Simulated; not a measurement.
# BH₇N₂OSn: single points with varied inputs, part 2 of 2

Gaussian basis; the settings change from run to run. The steps go on from the part before.

### 9 RPBE/STO-3G

Options: D3(BJ) with three-body dispersion, the search for lower states set to full.

The input, in.yaml:

```yaml
crystal:
  periodic: [false, false, false]
  atoms:
    - {symbol: B, position_ang: [-2.067096, -0.018074, -0.156954]}
    - {symbol: N, position_ang: [-0.986696, -0.743340, 0.329967]}
    - {symbol: Sn, position_ang: [0.905726, -0.005855, 0.604820]}
    - {symbol: N, position_ang: [2.167186, -0.335166, -0.921020]}
    - {symbol: O, position_ang: [0.650452, 1.924904, 0.652535]}
    - {symbol: H, position_ang: [-1.916865, 1.140769, -0.449799]}
    - {symbol: H, position_ang: [-3.141592, -0.534648, -0.287355]}
    - {symbol: H, position_ang: [-1.143350, -1.712111, 0.569625]}
    - {symbol: H, position_ang: [1.573726, -0.627430, 2.039601]}
    - {symbol: H, position_ang: [1.828122, -0.007909, -1.815992]}
    - {symbol: H, position_ang: [2.476709, -1.292216, -1.024308]}
    - {symbol: H, position_ang: [-0.269419, 2.155876, 0.492983]}
basis:
  gaussian: {orbitals: STO-3G}
hamiltonian: {xc: {name: RPBE}, dispersion: d3bjatm}
scf: {lower_state_search: full}
output: {forces: true}
```

Launch:

```bash
> dft run in.yaml --threads 4 --pin off --events-out ev --progress --plain --max-ram 10444MiB
```

What it wrote, shortened:

```text
Functional definition: RPBE
  name "RPBE"
  cite "Hammer, Hansen & Nørskov, Phys. Rev. B 59, 7413 (1999) doi:10.1103/PhysRevB.59.7413"
  cite "Perdew, Burke & Ernzerhof, Phys. Rev. Lett. 77, 3865 (1996) doi:10.1103/PhysRevLett.77.3865"
[...]
741 factors; integrals over basis functions are off by at most 4.9e-5 eV
[...]
mean field -168060.95963356 eV, -6176.1263507233 hartree, gradient 2.0e-5 eV, S^2 0.000000; 0 other end points of the search recorded, 0 dependent functions left out
[...]
reference -168060.95965987 eV, -6176.1263516902 hartree; 42, 42 occupied and 12, 12 virtual orbitals, 741 factors
Total energy: -168062.44289816 eV, -6176.1808596921 hartree
Atom 0 at    -2.067096    -0.018074    -0.156954 Å, force    -0.460066     0.225154    -0.214422 eV/Å
Atom 1 at    -0.986696    -0.743340     0.329967 Å, force     0.823736     2.092747    -0.418312 eV/Å
Atom 2 at     0.905726    -0.005855     0.604820 Å, force    -0.029698    -0.252103    -0.009182 eV/Å
Atom 3 at     2.167186    -0.335166    -0.921020 Å, force    -0.430853     1.545807     2.895457 eV/Å
Atom 4 at     0.650452     1.924904     0.652535 Å, force     4.126490    -0.245326     0.760728 eV/Å
Atom 5 at    -1.916865     1.140769    -0.449799 Å, force    -0.011188    -0.555369     0.152677 eV/Å
Atom 6 at    -3.141592    -0.534648    -0.287355 Å, force     0.448840     0.241861     0.060014 eV/Å
Atom 7 at    -1.143350    -1.712111     0.569625 Å, force    -0.496601    -2.092339     0.480249 eV/Å
Atom 8 at     1.573726    -0.627430     2.039601 Å, force    -0.222968     0.149947    -0.640790 eV/Å
Atom 9 at     1.828122    -0.007909    -1.815992 Å, force    -0.608982     0.397349    -1.877767 eV/Å
Atom 10 at     2.476709    -1.292216    -1.024308 Å, force     0.614630    -1.878091    -0.468382 eV/Å
Atom 11 at    -0.269419     2.155876     0.492983 Å, force    -3.753340     0.370362    -0.720268 eV/Å
Dipole moment:     0.216863    -0.482287     0.055611 e Å
```

Run time: 0.9 s. Hardware: 4 threads of Arm Neoverse V2, shared host.

Largest force 4.203 eV/Å, dipole 2.55 D.

### 10 PBE0-DH/def2-SVP

This run has atoms shaken by 0.15 Å.

The input, in.yaml:

```yaml
crystal:
  periodic: [false, false, false]
  atoms:
    - {symbol: B, position_ang: [-2.041248, -0.070628, -0.073461]}
    - {symbol: N, position_ang: [-1.062051, -0.712454, 0.385736]}
    - {symbol: Sn, position_ang: [0.988920, -0.239494, 0.709441]}
    - {symbol: N, position_ang: [2.197148, -0.570480, -1.089857]}
    - {symbol: O, position_ang: [0.613497, 1.932334, 0.759527]}
    - {symbol: H, position_ang: [-1.850345, 1.414337, -0.698621]}
    - {symbol: H, position_ang: [-2.956421, -0.654880, -0.291953]}
    - {symbol: H, position_ang: [-1.143167, -1.520370, 0.428352]}
    - {symbol: H, position_ang: [1.743611, -0.676179, 2.076663]}
    - {symbol: H, position_ang: [1.654556, 0.050566, -1.823096]}
    - {symbol: H, position_ang: [2.616317, -1.144985, -0.957946]}
    - {symbol: H, position_ang: [-0.210044, 2.133812, 0.453190]}
basis:
  gaussian: {orbitals: def2-SVP}
hamiltonian: {xc: {name: PBE0-DH}}
output: {forces: true}
```

Same command.

What it wrote, shortened:

```text
Functional definition: PBE0-DH
  name "PBE0-DH"
  cite "Brémond & Adamo, J. Chem. Phys. 135, 024106 (2011) doi:10.1063/1.3604569"
  cite "Perdew, Burke & Ernzerhof, Phys. Rev. Lett. 77, 3865 (1996) doi:10.1103/PhysRevLett.77.3865"
[...]
1258 factors; integrals over basis functions are off by at most 1.1e-3 eV
[...]
mean field -11623.47011840 eV, -427.1546481803 hartree, gradient 4.3e-7 eV, S^2 0.000000; 0 other end points of the search recorded, 0 dependent functions left out
8 core orbitals not correlated: weight in the atoms' cores, before any rotation towards them, 1.000 or more for the frozen orbitals, at most 0.000 for the correlated occupied ones
reference -11623.47014045 eV, -427.1546489905 hartree; 20, 20 occupied and 89, 89 virtual orbitals, 1258 factors
second order -25.01935189 eV of doubles, -0.00000000 eV of singles
[...]
Atom 2 at     0.988920    -0.239494     0.709441 Å, force    -0.758810     4.176792    -3.445241 eV/Å
Atom 3 at     2.197148    -0.570480    -1.089857 Å, force   -26.158337    33.142861    -4.342898 eV/Å
Atom 4 at     0.613497     1.932334     0.759527 Å, force     4.756473    -3.773073     1.545560 eV/Å
Atom 5 at    -1.850345     1.414337    -0.698621 Å, force    -0.572659    -3.196959     1.711381 eV/Å
Atom 6 at    -2.956421    -0.654880    -0.291953 Å, force    -2.929770    -1.018567    -0.600192 eV/Å
Atom 7 at    -1.143167    -1.520370     0.428352 Å, force    -2.129033   -18.197346     1.414147 eV/Å
Atom 8 at     1.743611    -0.676179     2.076663 Å, force     0.375447    -0.514753     1.052208 eV/Å
Atom 9 at     1.654556     0.050566    -1.823096 Å, force     2.700369    -3.011947     1.645741 eV/Å
Atom 10 at     2.616317    -1.144985    -0.957946 Å, force    21.956060   -29.921710     4.736111 eV/Å
Atom 11 at    -0.210044     2.133812     0.453190 Å, force    -3.810829     0.505105    -1.467499 eV/Å
Dipole moment:     0.266336    -0.983701     0.154338 e Å
```

Wall time 4.3 s (4 threads of Arm Neoverse V2, shared host).

Largest force 42.445 eV/Å, dipole 4.95 D.

### 11 All runs side by side

```csv
level,charge,multiplicity,geometry,functions,energy (eV),time
CAM-B3LYP/def2-mTZVP,1,2,relaxed,138,-11639.594,3.5 s
BHLYP/def2-TZVPD,1,2,relaxed,270,-11638.374,17 s
r2SCAN0/STO-3G,0,1,shaken,54,-170902.777,1.2 s
wPBEh/def2-TZVP,0,1,relaxed,216,-11646.695,3.6 s
B2GP-PLYP/def2-mTZVP,0,1,scaled,138,-11632.944,6 s
B2GP-PLYP/x2c-TZVPPall,0,1,scaled,282,-173859.882,2 min
B2PLYP/def2-TZVPP,0,1,relaxed,272,-11642.911,17 s
RPBE/STO-3G,0,1,relaxed,54,-168062.443,0.9 s
PBE0-DH/def2-SVP,0,1,shaken,117,-11626.598,4.3 s
```

### 12 Results

This closing draws on all 2 parts.

```
                                         quantity                          value
                                             runs                              9
                                         quickest             RPBE/STO-3G, 0.9 s
                                          slowest  B2GP-PLYP/x2c-TZVPPall, 2 min
spread of total energies, same state and geometry                    156419.5 eV
                  dipole, same state and geometry                 2.55 to 2.98 D
```

Run time spans a factor of 134, from RPBE/STO-3G to B2GP-PLYP/x2c-TZVPPall. The jobs differ in tasks and options as well as level. The totals spread over 156420 eV; they can't be compared across methods or bases. At the PBE0-D4/def2-TZVP geometry and in the same state, the sound runs without point charges leave forces up to 4.20 eV/Å (RPBE/STO-3G), against 42.4 eV/Å where the atoms were moved. At that geometry and state the dipole changes by 17 % between the lowest and highest value.
